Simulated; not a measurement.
**Ta (Im-3m): cell relaxations under several functionals**

Wanted for Ta (Im-3m): cell relaxations under several functionals.

All numbers are computed with an electronic-structure code through its Python package. The levels of theory stand in the script.

## Step 1: The system

The structure is cubic, space group Im-3m (No. 229). The conventional cell has a = 3.303 Å, b = 3.303 Å, c = 3.303 Å, α = 90.00°, β = 90.00°, γ = 90.00°. Around Ta (site symmetry m-3m) lie 8 Ta at 2.86 Å.

The script holds or builds the structure itself.

## Step 2: The script

ta_lattice.py

```python
"""Relaxed cell of Ta under several functionals."""

import warnings

import dft
import numpy as np

def edges_and_angles(cell):
    cell = np.asarray(cell)
    a, b, c = np.linalg.norm(cell, axis=1)
    cosines = cell[1] @ cell[2] / (b * c), cell[0] @ cell[2] / (a * c), cell[0] @ cell[1] / (a * b)
    return (a, b, c, *np.degrees(np.arccos(cosines)))

warnings.simplefilter("ignore", dft.DeckWarning)

lattice = dft.Lattice.of(
    (-1.65128, 1.65128, 1.65128),
    (1.65128, -1.65128, 1.65128),
    (1.65128, 1.65128, -1.65128),
)
sites = [
    ("Ta", (0.0, 0.0, 0.0)),
]
crystal = dft.Crystal(lattice=lattice)
for symbol, position in sites:
    crystal = crystal.atom(symbol, position)

model = (
    crystal.calculation()
    .kpoints(mesh=(14, 14, 14), center="gamma")
    .occupations("fermi_dirac", width=0.1)
    .relax(cell=True, max_steps=40)
)

levels = [("pbe", "none"), ("rpbe", "none"), ("pbesol", "none"), ("lda", "none")]
print("level            a       b       c    alpha   beta  gamma  V/atom  steps")
for name, dispersion in levels:
    seen = []
    run = model.functional(name, dispersion=dispersion).session().plan()
    res = run.execute(on_event=lambda e: seen.append(e) if e["event"] == "relax_step" else None)
    cell = res.lattice.cell_ang
    label = name if dispersion == "none" else f"{name}+{dispersion}"
    print("{:13s} {:7.4f} {:7.4f} {:7.4f} {:6.2f} {:6.2f} {:6.2f}".format(label, *edges_and_angles(cell)), f"{abs(np.linalg.det(cell)) / len(res.lattice.sites):7.3f} {len(seen):5d}")
```

## Step 3: The calls as engine input

The engine receives this input (first run):

```yaml
crystal:
  lattice:
    - [-1.65128, 1.65128, 1.65128]
    - [1.65128, -1.65128, 1.65128]
    - [1.65128, 1.65128, -1.65128]
  atoms:
    - { symbol: Ta, position: [0.0, 0.0, 0.0] }
kpoints:
  mp_grid:
    grid: [14, 14, 14]
    shift: [0.0, 0.0, 0.0]
hamiltonian:
  xc: pbe
  dispersion: none
scf:
  occupations:
    method: fermi_dirac
    width: 0.1
relax:
  max_steps: 40
  cell: {}
```

## Step 4: Running it

Command:

```console
$ python ta_lattice.py
```

Standard output:

```text
level            a       b       c    alpha   beta  gamma  V/atom  steps
pbe            2.8749  2.8749  2.8749 109.47 109.47 109.47  18.291     5
rpbe           2.8916  2.8916  2.8916 109.47 109.47 109.47  18.612     5
pbesol         2.8426  2.8426  2.8426 109.47 109.47 109.47  17.682     5
lda            2.8191  2.8191  2.8191 109.47 109.47 109.47  17.247     6
```

Run time: 18 s. Hardware: 1 thread of Arm Neoverse V2, shared host; peak memory 0.38 GiB.

## Step 5: Run by run

The 4 runs, in the order started:

```csv
run,functional,energy (eV/atom),final volume (Å³/atom),pressure (GPa),SCF cycles in all,CPU time (s)
1,pbe,-9932.2753,18.29,0.00,22,4
2,rpbe,-9944.8284,18.61,0.01,25,4.4
3,pbesol,-9806.5232,17.68,-0.01,22,4
4,lda,-9682.6336,17.25,-0.01,26,4.7
```

Energies are free energies F = E - TS of the smeared occupations. Totals hang on method, basis and potentials, so only like runs compare.

## Step 6: The relaxation of run 1, step by step

Relaxation path:

| step | energy from step 1 (eV/cell) | largest force component (eV/Å) | pressure (GPa) | volume (Å³) |
| --- | --- | --- | --- | --- |
| 1 | 0.0000 | 0.0000 | 3.14 | 18.01 |
| 2 | 0.0208 | 0.0000 | -8.27 | 19.15 |
| 3 | -0.0026 | 0.0000 | -0.22 | 18.31 |
| 4 | -0.0026 | 0.0000 | 0.00 | 18.29 |
| 5 | -0.0027 | 0.0000 | 0.00 | 18.29 |

Step 1 is the start. Step 5 repeats the geometry before it on a plane-wave basis chosen anew for that cell, so its energy need not be comparable with the rows above. Step 2 was tried and not accepted.

Lengths and angles in the start's conventional setting:

|  | before | after | change |
| --- | --- | --- | --- |
| a (Å) | 3.303 | 3.320 | +0.5 % |
| b (Å) | 3.303 | 3.320 | +0.5 % |
| c (Å) | 3.303 | 3.320 | +0.5 % |
| volume (Å³/atom) | 18.01 | 18.29 | +1.6 % |
| shortest distance (Å) | 2.860 | 2.875 | +0.5 % |
| space group (0.01 Å) | Im-3m | Im-3m | same |

The run keeps the 48 symmetry operations of the start, so it could not have lowered the symmetry.

## Step 7: How the relaxation of run 4 went

Relaxation path:

| step | E - E(step 1) (eV/cell) | largest force component (eV/Å) | pressure (GPa) | volume (Å³) |
| --- | --- | --- | --- | --- |
| 1 | 0.0000 | 0.0000 | -8.84 | 18.01 |
| 2 | 0.1186 | 0.0000 | 28.35 | 15.52 |
| 3 | -0.0216 | 0.0000 | -1.28 | 17.35 |
| 4 | -0.0220 | 0.0000 | 0.08 | 17.24 |
| 5 | -0.0220 | 0.0000 | 0.00 | 17.25 |
| 6 | -0.0218 | 0.0000 | -0.01 | 17.25 |

Step 1 is the start. Step 6 repeats the geometry before it on a plane-wave basis chosen anew for that cell, so its energy need not be comparable with the rows above. Step 2 was tried and not accepted.

Lengths and angles in the start's conventional setting:

|  | before | after | change |
| --- | --- | --- | --- |
| a (Å) | 3.303 | 3.255 | -1.4 % |
| b (Å) | 3.303 | 3.255 | -1.4 % |
| c (Å) | 3.303 | 3.255 | -1.4 % |
| volume (Å³/atom) | 18.01 | 17.25 | -4.2 % |
| shortest distance (Å) | 2.860 | 2.819 | -1.4 % |
| space group (0.01 Å) | Im-3m | Im-3m | same |

Forces and stress were held to the start's 48 operations: a distortion of lower symmetry was not tested.

## Step 8: Summary of results

| quantity | value |
| --- | --- |
| runs compared | 4 |
| relaxed volume | 17.25 (lda) to 18.61 Å³/atom (rpbe) |

From smallest to largest: LDA (17.25 Å³ an atom, -4.2 % against the start), PBEsol (17.68 Å³ an atom, -1.8 % against the start), PBE (18.29 Å³ an atom, +1.6 % against the start) and RPBE (18.61 Å³ an atom, +3.3 % against the start). The spread is 7.9 % in volume. In run 1, over 2 moves the cell grew by 1.6 % in volume, and the space group stayed Im-3m. In run 4, over 3 moves the cell shrank by 4.2 % in volume, and the space group stayed Im-3m. Edges and angles that the script prints are those of the cell as typed, here a primitive one. Spin-orbit coupling, which matters for elements this heavy, is left out.
